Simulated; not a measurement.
# NaGeH (singlet): correlated methods under varied settings at distance Ge1–Na2 = 2.892 Å, part 2 of 2

Gaussian basis; the settings change from run to run. The steps go on from the part before.

## Step 7: CCSDT on UHF/6-31G

in.yaml

```yaml
crystal:
  periodic: [false, false, false]
  atoms:
    - {symbol: Ge, position_ang: [0.000000, -0.026870, 0.688911]}
    - {symbol: Na, position_ang: [0.000000, 0.015653, -2.202807]}
    - {symbol: H, position_ang: [0.000000, 1.579397, 0.594781]}
basis:
  gaussian: {orbitals: 6-31G}
magnetization: {spin_polarized: true, initial_magnetization: 0}
correlation: {method: ccsdt, electrons: outside_noble_gas, diis_vectors: 2}
```

The run is started by

```bash
$ dft run in.yaml --threads 1 --pin off --events-out ev --progress --plain --max-ram 2393MiB
```

Output:

```text
Functional definition: HF
  name "HF"
  cite "Fock, Z. Phys. 61, 126 (1930) doi:10.1007/BF01340294"
  parent pbe
  exchange = exact_x
  correlation = 0
733 factors; integrals over basis functions are off by at most 1.2e-7 eV
mean field evaluation 1: about -60882.5149 eV, gradient 3.1e0 eV
mean field evaluation 2: about -60882.5392 eV, gradient 3.1e0 eV
mean field evaluation 4: about -60882.6702 eV, gradient 2.8e-1 eV
mean field evaluation 8: about -60882.6719 eV, gradient 1.9e-6 eV
mean field evaluation 16: about -60882.6841 eV, gradient 3.8e-1 eV
mean field evaluation 32: about -60882.9564 eV, gradient 6.1e-1 eV
mean field evaluation 64: about -60875.8589 eV, gradient 1.1e1 eV
mean field evaluation 96: about -60881.1123 eV, gradient 4.0e-1 eV
mean field evaluation 128: about -60876.8458 eV, gradient 1.2e1 eV
mean field evaluation 160: about -60882.8608 eV, gradient 2.9e-3 eV
mean field evaluation 192: about -60882.9436 eV, gradient 6.1e-1 eV
mean field evaluation 224: about -60882.9612 eV, gradient 6.7e-1 eV
mean field evaluation 256: about -60882.9783 eV, gradient 1.2e-1 eV
mean field evaluation 288: about -60877.0276 eV, gradient 1.1e1 eV
mean field evaluation 320: about -60874.6833 eV, gradient 5.8e0 eV
mean field evaluation 352: about -60882.8989 eV, gradient 8.5e-1 eV
mean field evaluation 384: about -60882.8608 eV, gradient 2.7e-4 eV
mean field evaluation 416: about -60881.6718 eV, gradient 2.4e0 eV
mean field evaluation 448: about -60881.5832 eV, gradient 3.0e0 eV
mean field evaluation 480: about -60880.6304 eV, gradient 2.4e0 eV
mean field evaluation 512: about -60877.4106 eV, gradient 3.8e0 eV
mean field evaluation 544: about -60881.6079 eV, gradient 2.0e0 eV
mean field evaluation 576: about -60880.9498 eV, gradient 6.4e-1 eV
mean field evaluation 608: about -60880.3768 eV, gradient 1.8e-1 eV
mean field evaluation 640: about -60880.3166 eV, gradient 1.4e-1 eV
mean field evaluation 672: about -60879.5860 eV, gradient 9.4e-1 eV
mean field evaluation 704: about -60879.5526 eV, gradient 3.5e-2 eV
mean field evaluation 736: about -60876.5272 eV, gradient 7.7e0 eV
mean field evaluation 768: about -60877.5850 eV, gradient 2.1e-1 eV
mean field evaluation 800: about -60877.5623 eV, gradient 2.9e-2 eV
mean field evaluation 832: about -60882.8606 eV, gradient 3.5e-2 eV
mean field evaluation 864: about -60881.3269 eV, gradient 4.1e0 eV
mean field evaluation 896: about -60879.5520 eV, gradient 1.0e-1 eV
mean field evaluation 928: about -60881.1546 eV, gradient 6.5e-4 eV
mean field evaluation 960: about -60879.9095 eV, gradient 3.7e-3 eV
mean field evaluation 992: about -60880.4171 eV, gradient 7.3e-1 eV
mean field evaluation 1024: about -60880.3150 eV, gradient 5.7e-2 eV
mean field evaluation 1056: about -60879.5360 eV, gradient 6.3e0 eV
mean field evaluation 1088: about -60882.8608 eV, gradient 5.5e-3 eV
mean field evaluation 1120: about -60881.1543 eV, gradient 3.6e-2 eV
mean field evaluation 1152: about -60882.6937 eV, gradient 8.1e-2 eV
mean field evaluation 1184: about -60882.6719 eV, gradient 4.3e-4 eV
mean field evaluation 1216: about -60881.0615 eV, gradient 1.6e0 eV
mean field evaluation 1248: about -60880.9616 eV, gradient 2.6e-1 eV
mean field evaluation 1280: about -60879.9090 eV, gradient 3.9e-2 eV
mean field evaluation 1312: about -60881.1205 eV, gradient 6.7e-4 eV
mean field evaluation 1344: about -60880.3752 eV, gradient 9.1e-2 eV
mean field evaluation 1376: about -60880.1663 eV, gradient 1.5e-1 eV
mean field evaluation 1408: about -60880.3149 eV, gradient 2.2e-3 eV
mean field evaluation 1440: about -60879.9095 eV, gradient 4.6e-3 eV
mean field evaluation 1472: about -60878.9733 eV, gradient 8.1e0 eV
mean field evaluation 1504: about -60882.8608 eV, gradient 9.5e-4 eV
mean field evaluation 1536: about -60881.4132 eV, gradient 2.9e0 eV
mean field evaluation 1568: about -60880.9768 eV, gradient 3.1e0 eV
mean field evaluation 1600: about -60881.1205 eV, gradient 2.5e-3 eV
mean field evaluation 1632: about -60878.7990 eV, gradient 5.7e0 eV
mean field evaluation 1664: about -60881.1544 eV, gradient 3.4e-2 eV
mean field evaluation 1696: about -60880.3738 eV, gradient 3.9e-3 eV
mean field evaluation 1728: about -60880.3736 eV, gradient 6.0e-3 eV
mean field evaluation 1760: about -60879.9049 eV, gradient 1.6e-1 eV
mean field evaluation 1792: about -60880.3738 eV, gradient 8.4e-4 eV
mean field -60882.97884605 eV, -2237.4082046269 hartree, gradient 2.3e-6 eV, S^2 0.825895; 30 other end points of the search recorded, 0 dependent functions left out
determinant -60882.97884605 eV, -2237.4082046269 hartree, with singles and doubles -60884.54746190 eV, -2237.4658501962 hartree
determinant -60882.86077770 eV, -2237.4038656951 hartree, with singles and doubles -60884.38304862 eV, -2237.4598081196 hartree
determinant -60881.15455994 eV, -2237.3411633490 hartree, with singles and doubles -60882.91107721 eV, -2237.4057141682 hartree
determinant -60880.96719135 eV, -2237.3342776802 hartree, with singles and doubles -60882.49375465 eV, -2237.3903778469 hartree
determinant -60880.37377921 eV, -2237.3124701865 hartree, with singles and doubles -60881.73322230 eV, -2237.3624287985 hartree
determinant -60880.37360475 eV, -2237.3124637752 hartree, with singles and doubles -60881.92668503 eV, -2237.3695384229 hartree
determinant -60880.31487523 eV, -2237.3103055053 hartree, with singles and doubles -60881.95181946 eV, -2237.3704620961 hartree
determinant -60880.16675272 eV, -2237.3048621033 hartree, with singles and doubles -60881.65574982 eV, -2237.3595817374 hartree
determinant -60879.90948335 eV, -2237.2954076282 hartree, with singles and doubles -60881.24669869 eV, -2237.3445493856 hartree
determinant -60879.70078952 eV, -2237.2877382717 hartree, with singles and doubles -60881.17116054 eV, -2237.3417734099 hartree
determinant -60879.55264659 eV, -2237.2822941193 hartree, with singles and doubles -60881.01239677 eV, -2237.3359389490 hartree
determinant -60882.97884605 eV, -2237.4082046269 hartree, with singles and doubles -60884.56466587 eV, -2237.4664824307 hartree
determinant -60882.86077770 eV, -2237.4038656951 hartree, with singles and doubles -60884.45468939 eV, -2237.4624408696 hartree
determinant -60882.69539675 eV, -2237.3977880575 hartree, with singles and doubles -60884.49521817 eV, -2237.4639302746 hartree
determinant -60882.67189897 eV, -2237.3969245300 hartree, with singles and doubles -60884.50252730 eV, -2237.4641988802 hartree
determinant -60881.12047086 eV, -2237.3399105986 hartree, with singles and doubles -60882.78014902 eV, -2237.4009026461 hartree
19 core orbitals not correlated: weight in the atoms' cores, before any rotation towards them, 0.999 or more for the frozen orbitals, at most 0.000 for the correlated occupied ones
reference -60882.97884605 eV, -2237.4082046269 hartree; 3, 3 occupied and 22, 22 virtual orbitals, 733 factors
second order -1.08558515 eV of doubles, -0.00000000 eV of singles
cycle   1  -1.35631941 eV  change   -2.7e-1 eV  update   7.1e-2
cycle   2  -1.55319102 eV  change   -2.0e-1 eV  update   4.3e-2
cycle   3  -1.60833447 eV  change   -5.5e-2 eV  update   2.7e-2
cycle   4  -1.62774231 eV  change   -1.9e-2 eV  update   1.7e-2
cycle   5  -1.63742238 eV  change   -9.7e-3 eV  update   1.2e-2
cycle   6  -1.63626366 eV  change    1.2e-3 eV  update   7.8e-3
cycle   7  -1.63472143 eV  change    1.5e-3 eV  update   6.6e-3
cycle   8  -1.63523359 eV  change   -5.1e-4 eV  update   6.0e-3
cycle   9  -1.63600524 eV  change   -7.7e-4 eV  update   5.7e-3
cycle  10  -1.63713123 eV  change   -1.1e-3 eV  update   5.6e-3
cycle  11  -1.63798393 eV  change   -8.5e-4 eV  update   5.5e-3
cycle  12  -1.63838889 eV  change   -4.0e-4 eV  update   5.5e-3
cycle  13  -1.63904032 eV  change   -6.5e-4 eV  update   5.5e-3
cycle  14  -1.63929042 eV  change   -2.5e-4 eV  update   5.5e-3
cycle  15  -1.63906869 eV  change    2.2e-4 eV  update   5.5e-3
cycle  16  -1.63925433 eV  change   -1.9e-4 eV  update   5.5e-3
cycle  17  -1.64036950 eV  change   -1.1e-3 eV  update   5.5e-3
cycle  18  -1.64007201 eV  change    3.0e-4 eV  update   5.5e-3
cycle  19  -1.63006867 eV  change    1.0e-2 eV  update   5.5e-3
cycle  20  -1.59152773 eV  change    3.9e-2 eV  update   5.2e-3
cycle  21  -1.60541043 eV  change   -1.4e-2 eV  update   1.2e-2
cycle  22  -1.61631629 eV  change   -1.1e-2 eV  update   7.1e-3
cycle  23  -1.61884973 eV  change   -2.5e-3 eV  update   5.1e-3
cycle  24  -1.62041629 eV  change   -1.6e-3 eV  update   4.9e-3
cycle  25  -1.62040835 eV  change    7.9e-6 eV  update   4.9e-3
cycle  26  -1.61931640 eV  change    1.1e-3 eV  update   4.9e-3
cycle  27  -1.61845749 eV  change    8.6e-4 eV  update   4.8e-3
cycle  28  -1.61534088 eV  change    3.1e-3 eV  update   4.8e-3
cycle  29  -1.58831398 eV  change    2.7e-2 eV  update   4.5e-3
cycle  30  -1.58600800 eV  change    2.3e-3 eV  update   7.3e-3
cycle  31  -1.61108819 eV  change   -2.5e-2 eV  update   7.6e-3
cycle  32  -1.60512824 eV  change    6.0e-3 eV  update   4.5e-3
cycle  33  -1.55866750 eV  change    4.6e-2 eV  update   3.9e-3
cycle  34  -1.55993348 eV  change   -1.3e-3 eV  update   1.7e-2
cycle  35  -1.58828453 eV  change   -2.8e-2 eV  update   1.6e-2
cycle  36  -1.56666980 eV  change    2.2e-2 eV  update   7.9e-3
cycle  37  -1.60203386 eV  change   -3.5e-2 eV  update   1.4e-2
cycle  38  -1.56740802 eV  change    3.5e-2 eV  update   7.7e-3
cycle  39  -1.59417506 eV  change   -2.7e-2 eV  update   1.6e-2
cycle  40  -1.56642879 eV  change    2.8e-2 eV  update   8.1e-3
cycle  41  -1.57821007 eV  change   -1.2e-2 eV  update   7.8e-3
cycle  42  -1.57172088 eV  change    6.5e-3 eV  update   1.4e-3
cycle  43  -1.57243310 eV  change   -7.1e-4 eV  update   1.8e-3
cycle  44  -1.57248584 eV  change   -5.3e-5 eV  update   5.4e-4
cycle  45  -1.57241971 eV  change    6.6e-5 eV  update   4.3e-4
cycle  46  -1.57229308 eV  change    1.3e-4 eV  update   3.5e-4
cycle  47  -1.57221331 eV  change    8.0e-5 eV  update   2.4e-4
cycle  48  -1.57212428 eV  change    8.9e-5 eV  update   2.3e-4
cycle  49  -1.57210741 eV  change    1.7e-5 eV  update   2.3e-4
cycle  50  -1.57211964 eV  change   -1.2e-5 eV  update   2.3e-4
cycle  51  -1.57210824 eV  change    1.1e-5 eV  update   2.3e-4
cycle  52  -1.57207717 eV  change    3.1e-5 eV  update   2.3e-4
cycle  53  -1.57210750 eV  change   -3.0e-5 eV  update   2.3e-4
cycle  54  -1.57213998 eV  change   -3.2e-5 eV  update   2.3e-4
cycle  55  -1.57217587 eV  change   -3.6e-5 eV  update   2.3e-4
cycle  56  -1.57235238 eV  change   -1.8e-4 eV  update   2.2e-4
cycle  57  -1.57245530 eV  change   -1.0e-4 eV  update   2.1e-4
cycle  58  -1.57255608 eV  change   -1.0e-4 eV  update   2.0e-4
cycle  59  -1.57267093 eV  change   -1.1e-4 eV  update   1.9e-4
cycle  60  -1.57274487 eV  change   -7.4e-5 eV  update   1.8e-4
cycle  61  -1.57281676 eV  change   -7.2e-5 eV  update   1.7e-4
cycle  62  -1.57288873 eV  change   -7.2e-5 eV  update   1.5e-4
cycle  63  -1.57295036 eV  change   -6.2e-5 eV  update   1.4e-4
cycle  64  -1.57302011 eV  change   -7.0e-5 eV  update   1.3e-4
cycle  65  -1.57310774 eV  change   -8.8e-5 eV  update   1.2e-4
cycle  66  -1.57319526 eV  change   -8.8e-5 eV  update   1.1e-4
cycle  67  -1.57330176 eV  change   -1.1e-4 eV  update   9.9e-5
cycle  68  -1.57340893 eV  change   -1.1e-4 eV  update   8.5e-5
cycle  69  -1.57349704 eV  change   -8.8e-5 eV  update   7.1e-5
cycle  70  -1.57357171 eV  change   -7.5e-5 eV  update   6.0e-5
cycle  71  -1.57363080 eV  change   -5.9e-5 eV  update   5.1e-5
cycle  72  -1.57366598 eV  change   -3.5e-5 eV  update   4.4e-5
cycle  73  -1.57369137 eV  change   -2.5e-5 eV  update   4.0e-5
cycle  74  -1.57370837 eV  change   -1.7e-5 eV  update   3.7e-5
cycle  75  -1.57371836 eV  change   -1.0e-5 eV  update   3.6e-5
cycle  76  -1.57372467 eV  change   -6.3e-6 eV  update   3.6e-5
cycle  77  -1.57372819 eV  change   -3.5e-6 eV  update   3.6e-5
cycle  78  -1.57372637 eV  change    1.8e-6 eV  update   3.6e-5
cycle  79  -1.57372192 eV  change    4.5e-6 eV  update   3.6e-5
cycle  80  -1.57371075 eV  change    1.1e-5 eV  update   3.6e-5
cycle  81  -1.57368753 eV  change    2.3e-5 eV  update   3.5e-5
cycle  82  -1.57366044 eV  change    2.7e-5 eV  update   3.3e-5
cycle  83  -1.57362186 eV  change    3.9e-5 eV  update   3.1e-5
cycle  84  -1.57357743 eV  change    4.4e-5 eV  update   2.7e-5
cycle  85  -1.57354126 eV  change    3.6e-5 eV  update   2.3e-5
cycle  86  -1.57351597 eV  change    2.5e-5 eV  update   1.9e-5
cycle  87  -1.57349649 eV  change    1.9e-5 eV  update   1.6e-5
cycle  88  -1.57348588 eV  change    1.1e-5 eV  update   1.4e-5
cycle  89  -1.57347976 eV  change    6.1e-6 eV  update   1.2e-5
cycle  90  -1.57347583 eV  change    3.9e-6 eV  update   1.1e-5
cycle  91  -1.57347354 eV  change    2.3e-6 eV  update   1.0e-5
cycle  92  -1.57347204 eV  change    1.5e-6 eV  update   1.0e-5
cycle  93  -1.57347075 eV  change    1.3e-6 eV  update   9.9e-6
cycle  94  -1.57347011 eV  change    6.4e-7 eV  update   9.8e-6
cycle  95  -1.57347166 eV  change   -1.6e-6 eV  update   9.9e-6
cycle  96  -1.57347503 eV  change   -3.4e-6 eV  update   9.8e-6
cycle  97  -1.57347907 eV  change   -4.0e-6 eV  update   9.6e-6
cycle  98  -1.57349019 eV  change   -1.1e-5 eV  update   9.3e-6
cycle  99  -1.57350740 eV  change   -1.7e-5 eV  update   8.4e-6
cycle 100  -1.57351688 eV  change   -9.5e-6 eV  update   7.1e-6
cycle 101  -1.57352883 eV  change   -1.2e-5 eV  update   6.1e-6
cycle 102  -1.57353902 eV  change   -1.0e-5 eV  update   5.0e-6
cycle 103  -1.57354142 eV  change   -2.4e-6 eV  update   4.1e-6
cycle 104  -1.57354341 eV  change   -2.0e-6 eV  update   3.7e-6
cycle 105  -1.57354592 eV  change   -2.5e-6 eV  update   3.4e-6
cycle 106  -1.57354611 eV  change   -1.9e-7 eV  update   3.3e-6
cycle 107  -1.57354623 eV  change   -1.2e-7 eV  update   3.3e-6
cycle 108  -1.57354718 eV  change   -9.4e-7 eV  update   3.3e-6
cycle 109  -1.57354682 eV  change    3.6e-7 eV  update   3.3e-6
cycle 110  -1.57354679 eV  change    2.2e-8 eV  update   3.3e-6
cycle 111  -1.57354761 eV  change   -8.2e-7 eV  update   3.3e-6
cycle 112  -1.57354706 eV  change    5.5e-7 eV  update   3.4e-6
cycle 113  -1.57354575 eV  change    1.3e-6 eV  update   3.3e-6
cycle 114  -1.57354560 eV  change    1.5e-7 eV  update   3.2e-6
cycle 115  -1.57354541 eV  change    1.9e-7 eV  update   3.2e-6
cycle 116  -1.57354456 eV  change    8.5e-7 eV  update   3.2e-6
cycle 117  -1.57354360 eV  change    9.6e-7 eV  update   3.1e-6
cycle 118  -1.57354006 eV  change    3.5e-6 eV  update   2.9e-6
cycle 119  -1.57353865 eV  change    1.4e-6 eV  update   2.3e-6
cycle 120  -1.57353756 eV  change    1.1e-6 eV  update   2.0e-6
cycle 121  -1.57353739 eV  change    1.7e-7 eV  update   1.9e-6
cycle   1  -1.57353742 eV  update   1.9e-6
cycle   2  -1.57353752 eV  change   -1.0e-7 eV  update   1.8e-6
cycle   3  -1.57353749 eV  change    2.8e-8 eV  update   1.8e-6
cycle   4  -1.57353738 eV  change    1.1e-7 eV  update   1.8e-6
cycle   5  -1.57353708 eV  change    3.0e-7 eV  update   1.8e-6
cycle   6  -1.57353615 eV  change    9.4e-7 eV  update   1.8e-6
cycle   7  -1.57353466 eV  change    1.5e-6 eV  update   1.7e-6
cycle   8  -1.57353267 eV  change    2.0e-6 eV  update   1.6e-6
cycle   9  -1.57353009 eV  change    2.6e-6 eV  update   1.5e-6
cycle  10  -1.57352794 eV  change    2.1e-6 eV  update   1.3e-6
cycle  11  -1.57352629 eV  change    1.7e-6 eV  update   1.1e-6
cycle  12  -1.57352498 eV  change    1.3e-6 eV  update   9.3e-7
cycle  13  -1.57352413 eV  change    8.5e-7 eV  update   8.3e-7
cycle  14  -1.57352373 eV  change    4.0e-7 eV  update   7.6e-7
cycle  15  -1.57352339 eV  change    3.4e-7 eV  update   7.2e-7
cycle  16  -1.57352317 eV  change    2.3e-7 eV  update   7.1e-7
cycle  17  -1.57352307 eV  change    9.2e-8 eV  update   7.0e-7
cycle  18  -1.57352301 eV  change    5.9e-8 eV  update   7.0e-7
cycle  19  -1.57352296 eV  change    5.6e-8 eV  update   7.0e-7
cycle  20  -1.57352302 eV  change   -5.9e-8 eV  update   7.0e-7
cycle  21  -1.57352315 eV  change   -1.3e-7 eV  update   7.0e-7
cycle  22  -1.57352335 eV  change   -2.0e-7 eV  update   6.9e-7
cycle  23  -1.57352377 eV  change   -4.2e-7 eV  update   6.7e-7
cycle  24  -1.57352439 eV  change   -6.1e-7 eV  update   6.5e-7
cycle  25  -1.57352514 eV  change   -7.5e-7 eV  update   6.0e-7
cycle  26  -1.57352599 eV  change   -8.5e-7 eV  update   5.4e-7
cycle  27  -1.57352669 eV  change   -7.1e-7 eV  update   4.7e-7
cycle  28  -1.57352723 eV  change   -5.4e-7 eV  update   4.1e-7
Total energy: -60884.55237328 eV, -2237.4660306862 hartree
```

It took 25 s on 1 thread of INTEL XEON PLATINUM 8581C at 2.10GHz, shared host.

From the report: ⟨S²⟩ of the determinant 0.826 (pure singlet: 0.00); correlation -1.5735 eV; T1 0.236; largest double amplitude 0.13. The determinant of CCSDT (⟨S²⟩ 0.83) is far from a pure spin state, so its energy mixes those of several spin states; high orders of coupled cluster remove much of that, low ones don't.

## Step 8: The runs in one table

Where basis and cores are those of an earlier FCI/6-31G run (-60884.5608 eV), and the records show the same count of frozen orbitals and kind of state, the miss against it is given; a blank cell means that this couldn't be shown.

| level | correlated | functions | energy (eV) | from FCI (meV) | time |
| --- | --- | --- | --- | --- | --- |
| HF/6-31G |  | 44 | -60882.6717 | 1889.1 | 0.48 s |
| NEVPT2(6,5)/def2-mTZVP | outside noble gas | 53 | -60894.2365 |  | 4.1 s |
| CCSD(T)/x2c-TZVPPall (on r2SCAN orbitals) | outside noble gas | 94 | -61492.6752 |  | 2.4 s |
| CASCI(4,7)/6-31G |  | 44 | -60882.9001 | 1660.7 | 0.76 s |
| MP2 on UHF/6-31G | valence | 44 | -60888.3713 |  | 5.5 s |
| CCSDT on UHF/6-31G | outside noble gas | 44 | -60884.5524 | 8.4 | 25 s |

## Step 9: What came out

This closing draws on all 2 parts.

| quantity | value |
| --- | --- |
| runs | 6 |
| quickest | HF/6-31G, 0.48 s |
| slowest | CCSDT on UHF/6-31G, 25 s |

In words: Total energies in different bases, with other cores or another treatment of relativity can't be set against each other. «valence» and «outside noble gas» are the program's key words; the logs give how many orbitals each freezes, and for Ga to Kr the 3d shell needn't follow the word's plain sense. CCSDT on UHF/6-31G took 52 times as long as HF/6-31G; the jobs differ in more than the method. Hartree-Fock, CASSCF and CASCI lack dynamic correlation by design.

Hardware for the timed runs behind this: one thread of Intel Xeon Platinum 8581C. The machines were shared, and the program was a development build.
